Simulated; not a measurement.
# CoSi2: energy landscapes, part 2 of 4

This session takes CoSi2 and sets out to break the symmetry and see whether a relaxation comes back.

DFT PBE, scalar-relativistic, plane waves, PAW.

## 7. Relaxation of the disturbed structure

The input, input.yaml:

```yaml
crystal:
  lattice:
    - [0.0, -2.6799390597, -2.6799390597]
    - [0.0, 2.6799390597, -2.6799390597]
    - [5.3598781194, 0.0, 0.0]
  atoms:
    - { symbol: Co, position: [-0.0086215994, -0.0083646752, -0.0043953703] }
    - { symbol: Co, position: [0.5057858921, 0.502060017, 0.4982910855] }
    - { symbol: Si, position: [0.0082197778, 0.4992953598, 0.7501320379] }
    - { symbol: Si, position: [0.4976946186, -0.0026091836, 0.2562714832] }
    - { symbol: Si, position: [3.06058e-05, 0.507327522, 0.2491593688] }
    - { symbol: Si, position: [0.4968907051, 0.00229096, 0.7505413949] }
basis:
  ecutwfc: 420
kpoints:
  mp_grid: { grid: [10, 10, 6] }
hamiltonian:
  xc: pbe
scf:
  occupations: { method: gaussian, width: 0.15 }
output:
  forces: true
  stress: true
  eigenvalues: true
relax:
  adjacent_minimum: "off"
  f_tol: 0.01
  max_steps: 80
  cell: { stress_tol: 0.1 }
```

On the command line:

```
> dft run input.yaml --threads 2 --pin off --max-ram 5120MiB --backend cpu --events-out ev --progress --plain --runs-dir out
```

Standard output:

```text
Warning: RAYON_NUM_THREADS=2 ignored (pool sized by the plan → 2); use --threads N
Engine: dft, x86_64-unknown-linux-gnu
Pseudopotentials: kind: paw
Pseudopotential: Co, paw, valence charge 17, recommended cutoff 420 eV (normal), Co.paw
Pseudopotential: Si, paw, valence charge 4, recommended cutoff 420 eV (normal), Si.paw
Functional definition: PBE
  parameter kappa = 0.804
  parameter beta = 0.06672455060314922
  exchange = pbe_x(kappa = kappa, mu = beta*pi^2/3)
  correlation = pbe_c(beta = beta)
Crystal: 6 atoms, lattice volume = 76.990 Å³
Basis set: ecut = 420 eV, 1489 PW (Γ), exchange–correlation on 54×54×72 points (8 copies of the dense FFT grid, shifted against one another)
Bands: 31, of which v1, the nominal top of the filled ones, is band 25 counted from 1 (24 counted from 0)
Symmetry: 1 space group operations
Space group: P1 (ITA 1), of the structure as read, at distance tolerance 4.3e-5 Å
k-points: 304 of 600 (time reversal used)
Non-local potential: Co, projectors of the file, l = 0: 3, l = 1: 2, l = 2: 3, l = 3: 1
Non-local potential: Si, projectors of the file, l = 0: 2, l = 1: 2, l = 2: 2
PAW form: soft (Blöchl's): semilocal exchange-correlation on the pseudo side does not see the compensation charge
PAW one-centre angular grid: Co, 590 points (default); XC on 64 Gauss nodes
PAW one-centre angular grid: Si, 110 points (default); XC on 64 Gauss nodes
Initial density: superposition of atomic densities (neutral atoms: chi_scale 0, normalization atom), corrected by the library's trained network
Initial wavefunctions: pseudopotential atomic-orbital guess
Functional: x = pbe(κ = 0.804, μ = 0.2195149727645171), c = pbe(β = 0.06672455060314922)
SCF iter   1: F=—  HF=-12798.330484 eV  |F-HF|=—  |Δ(HF+E_count)|=         —  Δρ=6.05e-3  dr2=2.82e-2  ethr=1.77e-3  ⟨swp⟩=5.9  Hψ=41250  notcnv=0
preconditioner: auto → Kerker (q_TF=auto, 2.539 Å⁻¹)  [metal: Δε(μ)=0.004 eV  Ē_g=7.048 eV  σ=0.150 eV  W_gap=0.02  n_scr=20 (ndim 8)  ℏωp=24.7 eV  f_vac=0.003  D(μ)=1.95/eV (n_scr^D=14)]
SCF iter   2: F=—  HF=-12798.329149 eV  |F-HF|=—  |Δ(HF+E_count)|=   1.33e-3  Δρ=3.17e-3  dr2=9.72e-3  ethr=5.64e-5  ⟨swp⟩=1.2  Hψ=11976  notcnv=0
SCF iter   3: F=—  HF=-12798.328840 eV  |F-HF|=—  |Δ(HF+E_count)|=   3.09e-4  Δρ=1.38e-3  dr2=8.89e-4  ethr=1.94e-5  ⟨swp⟩=2.4  Hψ=13147  notcnv=0
SCF iter   4: F=—  HF=-12798.328968 eV  |F-HF|=—  |Δ(HF+E_count)|=   1.28e-4  Δρ=1.03e-3  dr2=6.33e-4  ethr=1.78e-6  ⟨swp⟩=2.0  Hψ=12449  notcnv=0
SCF iter   5: F=—  HF=-12798.328954 eV  |F-HF|=—  |Δ(HF+E_count)|=   1.37e-5  Δρ=3.98e-4  dr2=1.15e-4  ethr=1.27e-6  ⟨swp⟩=1.1  Hψ=9204  notcnv=0
SCF iter   6: F=—  HF=-12798.328966 eV  |F-HF|=—  |Δ(HF+E_count)|=   1.20e-5  Δρ=2.77e-4  dr2=4.65e-5  ethr=2.30e-7  ⟨swp⟩=1.0  Hψ=9063  notcnv=0
SCF iter   7: F=—  HF=-12798.328929 eV  |F-HF|=—  |Δ(HF+E_count)|=   3.71e-5  Δρ=1.37e-5  dr2=1.54e-7  ethr=9.30e-8  ⟨swp⟩=2.3  Hψ=13683  notcnv=0
SCF iter   8: F=-12798.328929 eV  HF=-12798.328929 eV  |F-HF|=3.50e-8  |Δ(HF+E_count)|=   7.88e-8  Δρ=9.27e-6  dr2=4.35e-8  ethr=2.00e-10  ⟨swp⟩=8.8  Hψ=39777  notcnv=0
SCF 1 converged in 8 iterations: F = -12798.328929 eV  dr2 = 4.35e-8
relax step   1: F+E_penalty+E_count = -12798.32892941 eV  Δ(F+E_penalty+E_count) = +0.000e0 eV  max|allowed force component| = 5.635e-1 eV/Å  Δτ_max = 0.0000 Å  P = +0.237 GPa  Ω = 76.990 Å³  (8 SCF iters, dr2 threshold 1.00e-7 eV, accepted)
Crystal: 6 atoms, lattice volume = 76.992 Å³
Initial density: handed on by an earlier stage of this run
Initial wavefunctions: those handed on with the density
iter 1 solved again at ethr=8.91e-6 eV; its pass at ethr=3.10e-3 eV (dr2=4.45e-3 eV) is discarded
SCF iter   1: F=—  HF=-12798.350993 eV  |F-HF|=—  |Δ(HF+E_count)|=         —  Δρ=2.14e-3  dr2=4.53e-3  ethr=8.91e-6  ⟨swp⟩=2.0  Hψ=42160  notcnv=0
preconditioner: auto → Kerker (q_TF=auto, 2.539 Å⁻¹)  [metal: Δε(μ)=0.011 eV  Ē_g=7.058 eV  σ=0.150 eV  W_gap=0.04  n_scr=20 (ndim 8)  ℏωp=24.7 eV  f_vac=0.000  D(μ)=1.92/eV (n_scr^D=14)]
SCF iter   2: F=—  HF=-12798.350182 eV  |F-HF|=—  |Δ(HF+E_count)|=   8.11e-4  Δρ=1.24e-3  dr2=1.84e-3  ethr=8.91e-6  ⟨swp⟩=1.0  Hψ=9424  notcnv=0
SCF iter   3: F=—  HF=-12798.349648 eV  |F-HF|=—  |Δ(HF+E_count)|=   5.33e-4  Δρ=1.50e-4  dr2=1.82e-5  ethr=3.68e-6  ⟨swp⟩=2.2  Hψ=14134  notcnv=0
SCF iter   4: F=—  HF=-12798.349612 eV  |F-HF|=—  |Δ(HF+E_count)|=   3.67e-5  Δρ=6.94e-5  dr2=3.24e-6  ethr=3.63e-8  ⟨swp⟩=2.7  Hψ=16710  notcnv=0
SCF iter   5: F=—  HF=-12798.349612 eV  |F-HF|=—  |Δ(HF+E_count)|=   5.46e-8  Δρ=3.39e-5  dr2=7.45e-7  ethr=6.49e-9  ⟨swp⟩=2.7  Hψ=16523  notcnv=0
SCF iter   6: F=-12798.349612 eV  HF=-12798.349612 eV  |F-HF|=5.96e-9  |Δ(HF+E_count)|=   1.21e-9  Δρ=6.64e-6  dr2=3.01e-8  ethr=1.20e-9  ⟨swp⟩=6.1  Hψ=39955  notcnv=0
SCF 2 converged in 6 iterations: F = -12798.349612 eV  dr2 = 3.01e-8
relax step   2: F+E_penalty+E_count = -12798.34961152 eV  Δ(F+E_penalty+E_count) = -2.068e-2 eV  max|allowed force component| = 3.922e-1 eV/Å  Δτ_max = 0.0170 Å  P = +0.090 GPa  Ω = 76.992 Å³  energy of the carried Pulay correction = -9.322e-7 eV  (6 SCF iters, dr2 threshold 6.00e-7 eV, accepted)
Crystal: 6 atoms, lattice volume = 76.987 Å³
iter 1 solved again at ethr=3.32e-5 eV; its pass at ethr=3.10e-3 eV (dr2=1.66e-2 eV) is discarded
SCF iter   1: F=—  HF=-12798.371158 eV  |F-HF|=—  |Δ(HF+E_count)|=         —  Δρ=4.15e-3  dr2=1.68e-2  ethr=3.32e-5  ⟨swp⟩=2.0  Hψ=42803  notcnv=0
preconditioner: auto → Kerker (q_TF=auto, 2.539 Å⁻¹)  [metal: Δε(μ)=0.016 eV  Ē_g=7.063 eV  σ=0.150 eV  W_gap=0.06  n_scr=20 (ndim 8)  ℏωp=24.7 eV  f_vac=0.000  D(μ)=1.91/eV (n_scr^D=14)]
SCF iter   2: F=—  HF=-12798.367806 eV  |F-HF|=—  |Δ(HF+E_count)|=   3.35e-3  Δρ=2.43e-3  dr2=6.84e-3  ethr=3.32e-5  ⟨swp⟩=1.0  Hψ=9424  notcnv=0
SCF iter   3: F=—  HF=-12798.365632 eV  |F-HF|=—  |Δ(HF+E_count)|=   2.17e-3  Δρ=2.62e-4  dr2=4.12e-5  ethr=1.37e-5  ⟨swp⟩=2.1  Hψ=14401  notcnv=0
SCF iter   4: F=—  HF=-12798.365593 eV  |F-HF|=—  |Δ(HF+E_count)|=   3.91e-5  Δρ=1.03e-4  dr2=8.40e-6  ethr=8.24e-8  ⟨swp⟩=2.1  Hψ=15301  notcnv=0
SCF iter   5: F=—  HF=-12798.365593 eV  |F-HF|=—  |Δ(HF+E_count)|=   9.15e-8  Δρ=5.72e-5  dr2=1.88e-6  ethr=1.68e-8  ⟨swp⟩=2.4  Hψ=14390  notcnv=0
SCF iter   6: F=-12798.365593 eV  HF=-12798.365593 eV  |F-HF|=1.79e-8  |Δ(HF+E_count)|=   4.26e-8  Δρ=1.20e-5  dr2=9.04e-8  ethr=1.20e-9  ⟨swp⟩=7.4  Hψ=41775  notcnv=0
SCF 3 converged in 6 iterations: F = -12798.365593 eV  dr2 = 9.04e-8
relax step   3: F+E_penalty+E_count = -12798.36559294 eV  Δ(F+E_penalty+E_count) = -1.598e-2 eV  max|allowed force component| = 3.988e-3 eV/Å  Δτ_max = 0.0340 Å  P = -0.008 GPa  Ω = 76.987 Å³  energy of the carried Pulay correction = +1.248e-6 eV  (6 SCF iters, dr2 threshold 6.00e-7 eV, accepted)
Initial wavefunctions: pseudopotential atomic-orbital guess (no wavefunctions were taken with the density)
iter 1 solved again at ethr=1.43e-6 eV; its pass at ethr=3.10e-3 eV (dr2=7.15e-4 eV) is discarded
SCF iter   1: F=—  HF=-12798.365631 eV  |F-HF|=—  |Δ(HF+E_count)|=         —  Δρ=1.31e-5  dr2=1.02e-7  ethr=1.43e-6  ⟨swp⟩=3.0  Hψ=63270  notcnv=0
eigensolver tolerance schedule: the retry pair's looser diagonalisation over-reported the residual by 7029.25 of it (diagonalisation noise at an unbounded share of the residual, at the tolerance the schedule requests for it); recorded, not acted on — ethr = c·dr2/N_el stays at c = 1.0e-1
SCF iter   2: F=—  HF=-12798.365588 eV  |F-HF|=—  |Δ(HF+E_count)|=   4.28e-5  Δρ=7.08e-6  dr2=3.86e-8  ethr=2.03e-10  ⟨swp⟩=3.2  Hψ=20592  notcnv=0
SCF iter   3: F=—  HF=-12798.365588 eV  |F-HF|=—  |Δ(HF+E_count)|=   2.08e-8  Δρ=3.43e-6  dr2=9.58e-9  ethr=7.72e-11  ⟨swp⟩=2.0  Hψ=11514  notcnv=0
SCF iter   4: F=—  HF=-12798.365588 eV  |F-HF|=—  |Δ(HF+E_count)|=   4.92e-9  Δρ=1.36e-6  dr2=9.82e-10  ethr=1.92e-11  ⟨swp⟩=2.1  Hψ=13689  notcnv=0
iter 5 did not close the SCF: its close was put off for the readings that it lacked (scf_convergence_deferred on its scf_iter line)
SCF iter   5: F=-12798.365588 eV  HF=-12798.365588 eV  |F-HF|=3.64e-11  |Δ(HF+E_count)|=  1.31e-10  Δρ=4.61e-7  dr2=1.18e-10  ethr=1.96e-12  ⟨swp⟩=2.1  Hψ=14577  notcnv=0
SCF iter   6: F=-12798.365588 eV  HF=-12798.365588 eV  |F-HF|=1.46e-11  |Δ(HF+E_count)|=  1.82e-11  Δρ=1.94e-7  dr2=2.12e-11  ethr=1.00e-12  ⟨swp⟩=3.4  Hψ=32681  notcnv=0
SCF 4 converged in 6 iterations: F = -12798.365588 eV  dr2 = 2.12e-11
relax step   4: F+E_penalty+E_count = -12798.36558842 eV  Δ(F+E_penalty+E_count) = +4.522e-6 eV  max|allowed force component| = 4.000e-3 eV/Å  Δτ_max = 0.0000 Å  P = -0.009 GPa  Ω = 76.987 Å³  stress off target by 3.11e-2 GPa  SCF on the basis re-selected at this cell (its energy is not comparable with the rows above)  (6 SCF iters)
basis re-selected at this cell: Δ(F+E_penalty+E_count) = +4.522e-6 eV, ΔP = -0.000 GPa vs the last step (what re-selecting the basis moved, of the pressure what is left beyond the Pulay correction that the steps carried, after the strain that the cell walked since its last selection, with what the two solves' SCF thresholds leave and, on support functions, any second-order correction that the steps lacked; it is no measure of the basis error at this ecutwfc). This SCF's stress stands 3.11e-2 GPa from its target on what of the cell is left free (relax.cell.stress_tol is 1.00e-1 GPa) and its largest allowed force component is 4.00e-3 eV/Å (relax.f_tol is 1.00e-2 eV/Å): within both
SCF converged after 6 iterations
Free energy (F): -12798.365588 eV
Harris-Foulkes:  -12798.365588 eV  (|F-HF|=1.46e-11)
Internal energy: -12798.344097 eV  (E = F + TS)
E sigma→0 (E₀):  -12798.354843 eV
Entropy (-TS):   -0.021492 eV (-3.582 meV/atom)
Fermi energy:    12.832779 eV
--- Per-component energies (eV) ---
  E_band       = -569.825073
  E_kinetic    = 1094.703091
  E_local      = -8196.980915  (includes V_loc(G=0)·N_el)
  E_nonlocal   = 1002.370482
  E_hartree    = 3566.114908
  E_xc         = -548.075410
  E_vxc        = -610.346611  (∫ρ·V_xc dr)
  E_paw        = -5082.801674  (= ΣΔE_a)
  E_vpaw       = -991.800800  (= ΣTr[D̂ρ^β])
  E_aug_tail   = 0.000316  (compensation charges beyond the density's cutoff)
  E_ewald      = -4633.674896
  E_smearing   = -0.021492  (= −TS)
  E_closure    = -0.000000  (closes the sum)
  Σ components = -12798.365588   (vs F -12798.365588, Δ=0.00e0)
--- Forces (eV/Å), atoms counted from 1 ---
  atom   1  Co     0.00078307     0.00083927    -0.00400019
  atom   2  Co     0.00134183     0.00079564     0.00133345
  atom   3  Si    -0.00050789     0.00284462     0.00091758
  atom   4  Si    -0.00215132     0.00056025    -0.00049826
  atom   5  Si     0.00083279    -0.00271173     0.00200092
  atom   6  Si    -0.00029760    -0.00232780     0.00024586
  max |Σ_I F_I| component: 8.74e-7 eV/Å
--- Stress (GPa, compression-positive) ---
        0.000177      -0.003235      -0.015652
       -0.003235      -0.003433       0.002714
       -0.015652       0.002714      -0.023217
  P = ⅓ Tr σ = -0.0088 GPa (-0.088 kbar)
--- Band table (eV; the first three rows and the last of 304) ---
  k-point 0: bands = ["-81.9023", "-81.9023", "-45.2192", "-45.2189", "-45.2183", "-45.2180", "-45.2173", "-45.2149", "-0.2735", "3.7963", "5.6547", "6.4121", "8.7717", "8.7735", "8.7752", "9.1852", "9.1881", "10.9036", "10.9049", "10.9350", "10.9494", "10.9513", "11.5257", "13.5848", "14.4410", "15.7825", "16.2678", "16.2738", "16.2741", "16.2745", "16.2780"]
  k-point 1: bands = ["-81.9023", "-81.9023", "-45.2191", "-45.2188", "-45.2184", "-45.2181", "-45.2171", "-45.2151", "-0.1329", "3.0158", "6.5217", "6.6041", "8.5210", "8.7791", "8.7805", "9.1126", "9.1153", "10.8198", "10.9858", "11.0855", "11.1257", "11.1271", "11.4846", "13.7594", "14.4240", "14.8283", "14.8312", "15.7381", "15.8040", "16.5751", "17.4477"]
  k-point 2: bands = ["-81.9024", "-81.9023", "-45.2190", "-45.2187", "-45.2185", "-45.2182", "-45.2167", "-45.2155", "0.2861", "1.9074", "6.8418", "7.9531", "8.1461", "8.8040", "8.8055", "8.9759", "8.9781", "10.3866", "11.0866", "11.3744", "11.5822", "11.7059", "11.7078", "13.5842", "13.5868", "14.0563", "14.1868", "14.3687", "15.8906", "16.5427", "17.5112"]
  k-point 303: bands = ["-81.9023", "-81.9023", "-45.2200", "-45.2199", "-45.2197", "-45.2196", "-45.2158", "-45.2158", "4.7341", "4.7342", "4.7375", "4.7376", "6.7460", "6.7461", "6.9148", "6.9149", "10.5569", "10.5570", "10.5584", "10.5584", "10.9047", "10.9048", "11.4060", "11.4061", "12.1760", "12.1760", "16.4762", "16.4763", "16.4790", "16.4792", "18.6758"]
--- Relaxed structure (3 steps of the walk, 3 accepted, 1 SCFs on fresh bases) ---
  F+E_penalty+E_count = -12798.36558842 eV   max|allowed force component| = 4.000e-3 eV/Å   (the final SCF, on the basis selected at the relaxed cell)
  cell:  # Å, volume = 76.9872 Å³
    - [-0.0004579769219069434, -2.679449584661981, -2.6800379364986524]
    - [-0.0004552069336921103, 2.679681459777088, -2.6802698116137593]
    - [5.359997987770527, 2.7699882148331484e-6, 0.0009131838555990537]
  atoms:
    - { symbol: Co, position: [-8.509949027506854e-5, -7.616673576170199e-5, -8.503199281454292e-6] }
    - { symbol: Co, position: [0.5000739768538144, 0.500029774313587, 0.4999856916377445] }
    - { symbol: Si, position: [0.00014954450199988756, 0.4998807408268934, 0.7500117622642836] }
    - { symbol: Si, position: [0.5000175065782647, -4.93961624968009e-5, 0.2500523638148841] }
    - { symbol: Si, position: [-4.1081185860214475e-5, 0.5001102167651215, 0.2499623177992388] }
    - { symbol: Si, position: [0.4998851527420566, 0.0001048309926567903, 0.7499963676831302] }
```

Run time: 2.1 min. Hardware: 2 threads of Intel Xeon Platinum 8259CL at 2.50GHz (Skylake/Cascade Lake), shared host; peak memory 0.87 GiB.

The steps of the relaxation:

```
step  energy from step 1 (eV/cell)  largest force component (eV/Å)  pressure (GPa)  volume (Å³)
   1                        0.0000                          0.5635            0.24        76.99
   2                       -0.0207                          0.3922            0.09        76.99
   3                       -0.0367                          0.0040           -0.01        76.99
   4                       -0.0367                          0.0040           -0.01        76.99
```

Step 1 is the start. Step 4 repeats the geometry before it on a plane-wave basis chosen anew for that cell, so its energy need not be comparable with the rows above.

|  | before | after | change |
| --- | --- | --- | --- |
| a (Å) | 3.790 | 3.790 | 0.0 % |
| b (Å) | 3.790 | 3.790 | 0.0 % |
| c (Å) | 5.360 | 5.360 | 0.0 % |
| α (°) | 90.00 | 90.01 | 0.0 % |
| β (°) | 90.00 | 90.01 | 0.0 % |
| γ (°) | 90.00 | 89.99 | 0.0 % |
| volume (Å³/atom) | 12.83 | 12.83 | 0.0 % |
| shortest distance (Å) | 2.282 | 2.321 | +1.7 % |
| space group (0.01 Å) | P1 | Fm-3m | changed |

## 8. The reference: the undisturbed cell on the scan's mesh

The input, input.yaml:

```yaml
crystal:
  lattice:
    - [0.0, -2.6799390597, -2.6799390597]
    - [-2.6799390597, 0.0, -2.6799390597]
    - [2.6799390597, 2.6799390597, -5.3598781194]
  atoms:
    - { symbol: Co, position: [0.0, 0.0, 0.0] }
    - { symbol: Co, position: [0.5, 0.5, 0.5] }
    - { symbol: Si, position: [0.125, 0.125, 0.625] }
    - { symbol: Si, position: [0.625, 0.625, 0.125] }
    - { symbol: Si, position: [0.375, 0.375, 0.875] }
    - { symbol: Si, position: [0.875, 0.875, 0.375] }
basis:
  ecutwfc: 420
kpoints:
  mp_grid: { grid: [12, 12, 10] }
hamiltonian:
  xc: pbe
scf:
  occupations: { method: gaussian, width: 0.15 }
output:
  forces: true
  stress: true
  eigenvalues: true
```

On the command line:

```
> dft run input.yaml --threads 2 --pin off --max-ram 5120MiB --backend cpu --events-out ev --progress --plain --runs-dir out
```

Standard output:

```text
Warning: crystal.symmetry: narrowed to the stabiliser of the k-point mesh — unitary ops 24 → 8; excluded 16 operations that carry a point of the 12×12×10 mesh (shift [0, 0, 0]) off the mesh (the run samples exactly the mesh kpoints.mp_grid names, as under crystal.symmetry.detect: false, and its converged state has the mesh's symmetry, not the crystal's; ε∞, the Born charges and the force constants of a linear response (`dielectric:` by the response, `phonons.method: dfpt`) are averaged over those of the crystal's operations that the state keeps within a tolerance, where `mesh_tensors`, `unaveraged_element` or `gamma_mean_max_change_ev_ang2` stands beside them; a row that `dielectric.field_direction` solves alone is averaged likewise, with nothing beside; a Γ-centred mesh of equal divisions is mapped onto itself by every operation and keeps the whole group, as does a half-shifted one under kpoints.further_shifts: images)
Warning: RAYON_NUM_THREADS=2 ignored (pool sized by the plan → 2); use --threads N
[... 9 set-up lines as earlier in the session ...]
Crystal: 6 atoms, lattice volume = 76.990 Å³
Basis set: ecut = 420 eV, 1503 PW (Γ), exchange–correlation on 54×54×90 points (8 copies of the dense FFT grid, shifted against one another)
Bands: 31, of which v1, the nominal top of the filled ones, is band 25 counted from 1 (24 counted from 0)
Symmetry: 8 space group operations
k-points: 398 of 1440
[... 8 set-up lines as earlier in the session ...]
SCF iter   1: F=—  HF=-12798.364073 eV  |F-HF|=—  |Δ(HF+E_count)|=         —  Δρ=6.12e-3  dr2=2.89e-2  ethr=1.77e-3  ⟨swp⟩=6.1  Hψ=54255  notcnv=0
preconditioner: auto → Kerker (q_TF=auto, 2.539 Å⁻¹)  [metal: Δε(μ)=0.001 eV  Ē_g=7.029 eV  σ=0.150 eV  W_gap=0.01  n_scr=22 (ndim 8)  ℏωp=24.7 eV  f_vac=0.003  D(μ)=2.02/eV (n_scr^D=16)]
SCF iter   2: F=—  HF=-12798.362598 eV  |F-HF|=—  |Δ(HF+E_count)|=   1.48e-3  Δρ=3.20e-3  dr2=9.89e-3  ethr=5.78e-5  ⟨swp⟩=1.2  Hψ=15670  notcnv=0
SCF iter   3: F=—  HF=-12798.362287 eV  |F-HF|=—  |Δ(HF+E_count)|=   3.11e-4  Δρ=1.38e-3  dr2=8.79e-4  ethr=1.98e-5  ⟨swp⟩=2.3  Hψ=16346  notcnv=0
SCF iter   4: F=—  HF=-12798.362427 eV  |F-HF|=—  |Δ(HF+E_count)|=   1.40e-4  Δρ=1.09e-3  dr2=6.99e-4  ethr=1.76e-6  ⟨swp⟩=2.0  Hψ=16324  notcnv=0
SCF iter   5: F=—  HF=-12798.362411 eV  |F-HF|=—  |Δ(HF+E_count)|=   1.68e-5  Δρ=4.37e-4  dr2=1.34e-4  ethr=1.40e-6  ⟨swp⟩=1.1  Hψ=12058  notcnv=0
SCF iter   6: F=—  HF=-12798.362419 eV  |F-HF|=—  |Δ(HF+E_count)|=   8.73e-6  Δρ=2.96e-4  dr2=5.29e-5  ethr=2.68e-7  ⟨swp⟩=1.0  Hψ=11806  notcnv=0
SCF iter   7: F=—  HF=-12798.362417 eV  |F-HF|=—  |Δ(HF+E_count)|=   1.97e-6  Δρ=1.60e-5  dr2=1.83e-7  ethr=1.06e-7  ⟨swp⟩=2.3  Hψ=17118  notcnv=0
SCF iter   8: F=-12798.362417 eV  HF=-12798.362417 eV  |F-HF|=8.34e-9  |Δ(HF+E_count)|=   6.76e-8  Δρ=5.36e-6  dr2=1.28e-8  ethr=2.00e-10  ⟨swp⟩=8.8  Hψ=52879  notcnv=0
SCF 1 converged in 8 iterations: F = -12798.362417 eV  dr2 = 1.28e-8
SCF converged after 8 iterations
Free energy (F): -12798.362417 eV
Harris-Foulkes:  -12798.362417 eV  (|F-HF|=8.34e-9)
Internal energy: -12798.339847 eV  (E = F + TS)
E sigma→0 (E₀):  -12798.351132 eV
Entropy (-TS):   -0.022570 eV (-3.762 meV/atom)
Fermi energy:    12.831406 eV
--- Per-component energies (eV) ---
  E_band       = -569.822983
  E_kinetic    = 1094.703501
  E_local      = -8197.108234  (includes V_loc(G=0)·N_el)
  E_nonlocal   = 1002.381271
  E_hartree    = 3566.181827
  E_xc         = -548.073242
  E_vxc        = -610.343823  (∫ρ·V_xc dr)
  E_paw        = -5082.807476  (= ΣΔE_a)
  E_vpaw       = -991.808738  (= ΣTr[D̂ρ^β])
  E_aug_tail   = 0.000316  (compensation charges beyond the density's cutoff)
  E_ewald      = -4633.617810
  E_smearing   = -0.022570  (= −TS)
  E_closure    = -0.000000  (closes the sum)
  Σ components = -12798.362417   (vs F -12798.362417, Δ=0.00e0)
--- Forces (eV/Å), atoms counted from 1 ---
  atom   1  Co     0.00000000    -0.00000000    -0.00000000
  atom   2  Co     0.00000000    -0.00000000    -0.00000000
  atom   3  Si    -0.00611808    -0.00611808     0.00713704
  atom   4  Si    -0.00611808    -0.00611808     0.00713704
  atom   5  Si     0.00611808     0.00611808    -0.00713704
  atom   6  Si     0.00611808     0.00611808    -0.00713704
  max |Σ_I F_I| component: 5.55e-17 eV/Å
--- Stress (GPa, compression-positive) ---
        0.001386      -0.027207       0.025308
       -0.027207       0.001386       0.025308
        0.025308       0.025308      -0.001142
  P = ⅓ Tr σ = 0.0005 GPa (0.005 kbar)
--- Band table (eV; the first three rows and the last of 398) ---
  k-point 0: bands = ["-81.9022", "-81.9022", "-45.2201", "-45.2177", "-45.2170", "-45.2168", "-45.2166", "-45.2164", "-0.2737", "3.0382", "3.5987", "8.7729", "8.7737", "8.7737", "9.2702", "9.2703", "10.6748", "10.9504", "10.9504", "11.2326", "11.2327", "12.3628", "12.3629", "13.5840", "15.5327", "16.2718", "16.2729", "16.2730", "16.2736", "16.2737", "16.2748"]
  k-point 1: bands = ["-81.9022", "-81.9021", "-45.2200", "-45.2177", "-45.2170", "-45.2168", "-45.2166", "-45.2165", "-0.2357", "2.6211", "4.0556", "8.6755", "8.7874", "8.7874", "9.2633", "9.2633", "10.7249", "10.9383", "10.9384", "11.1652", "11.1653", "12.4828", "12.4829", "13.6325", "15.3711", "15.5339", "15.8194", "15.8195", "16.2905", "16.2906", "16.7438"]
  k-point 2: bands = ["-81.9022", "-81.9021", "-45.2198", "-45.2179", "-45.2170", "-45.2168", "-45.2166", "-45.2165", "-0.1219", "2.0577", "4.7358", "8.3985", "8.8275", "8.8275", "9.2406", "9.2406", "10.8766", "10.9057", "10.9057", "11.0288", "11.0289", "12.7770", "12.7771", "13.6542", "14.6614", "15.3782", "15.3783", "15.5249", "16.3427", "16.3428", "17.1619"]
  k-point 397: bands = ["-81.9022", "-81.9022", "-45.2187", "-45.2187", "-45.2186", "-45.2186", "-45.2171", "-45.2171", "3.0023", "3.0023", "5.0678", "5.0678", "7.7966", "7.7966", "9.1926", "9.1926", "9.2323", "9.2323", "10.9525", "10.9525", "11.0850", "11.0850", "11.8144", "11.8144", "12.0546", "12.0546", "14.8444", "14.8444", "17.9436", "17.9436", "18.1603"]
```

Run time: 23 s. Hardware: 2 threads of Intel Xeon Platinum 8259CL at 2.50GHz (Skylake/Cascade Lake), shared host; peak memory 0.93 GiB.

The cell is repeated 2 times, 6 atoms in all. Reference values: F = -12798.3624 eV; pressure 0.00 GPa; largest force 0.011 eV/Å; gap on the mesh none (metal).

(Continued in part 3 of 4.)
